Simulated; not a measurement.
TaTiCN:

```
Ta Ti N C
1.0
     1.54659    0.89292    5.08477
    -1.54659    0.89292    5.08477
     0.00000   -1.78584    5.08477
Ta Ti N C
1 1 1 1
Direct
  0.74694 0.74694 0.74694
  0.25439 0.25439 0.25439
  0.50071 0.50071 0.50071
  0.99796 0.99796 0.99796
```

The cell comes from a database or a generator and needn't be the stable form of this composition.

| Quantity | Value |
| --- | --- |
| Program | unnamed code |
| Task | relaxation of cell and atoms |
| Functional | PBEsol |
| Potentials or basis | built-in PAW |
| Cutoff | 420 eV (not typed: the program's choice for these potentials) |
| k mesh | 10 × 10 × 10 |
| Occupations | fermi-dirac, width 0.05 eV |
| Spin | no spin polarisation |
| Hubbard terms | Ta d U = 2 eV, Ti d U = 2 eV |

At the start: volume 10.53 Å³/atom.

How do energy, volume and symmetry change on relaxing?

It ends after 9 steps and the volume is 10.28 Å³/atom (-2.4 %); space group R3m (No. 160, to 0.05 Å).

Step by step:
| step | energy change (eV) | largest force (eV/Å) | volume (Å³) |
| --- | --- | --- | --- |
| 1 | 0.0000 | 0.1010 | 42.13 |
| 2 | -0.0237 | 0.1726 | 40.96 |
| 3 | -0.0250 | 0.0478 | 41.14 |
| 4 | -0.0251 | 0.0124 | 41.15 |
| 5 | -0.0252 | 0.0094 | 41.11 |
| 6 | -0.0252 | 0.0019 | 41.12 |
| 7 | -0.0229 | 0.0020 | 41.12 |
| 8 | -0.0230 | 0.0003 | 41.11 |
| 9 | -0.0230 | 0.0002 | 41.11 |

Final structure:
```yaml
crystal:
  lattice:
    - [1.53445, 0.88592, 5.04027]
    - [-1.53445, 0.88592, 5.04027]
    - [0.00000, -1.77183, 5.04027]
  atoms:
    - { symbol: Ta, position: [0.74736, 0.74736, 0.74736] }
    - { symbol: Ti, position: [0.25375, 0.25375, 0.25375] }
    - { symbol: N, position: [0.50117, 0.50117, 0.50117] }
    - { symbol: C, position: [0.99772, 0.99772, 0.99772] }
```

Caveat: the plane-wave basis is chosen anew once the cell has moved, so the energies of steps on either side of that aren't comparable; the pressure holds a Pulay correction of +0.4 GPa for the finite cutoff; U without spin polarisation on a metal has little footing; the PAW data sets come from PBE, with cores solved anew for the run's functional, which leaves a small shift of forces and pressure.

The PBEsol+U cell relaxation behind this (4 atoms in its input) took 61 s of wall time on 2 threads of Arm Neoverse V2, with a peak memory of 0.54 GiB. The command was `dft run input.yaml --threads 2 --pin off --max-ram 5632MiB --backend cpu --events-out ev --progress --plain --runs-dir out`. The host was shared, and the program was a development build.
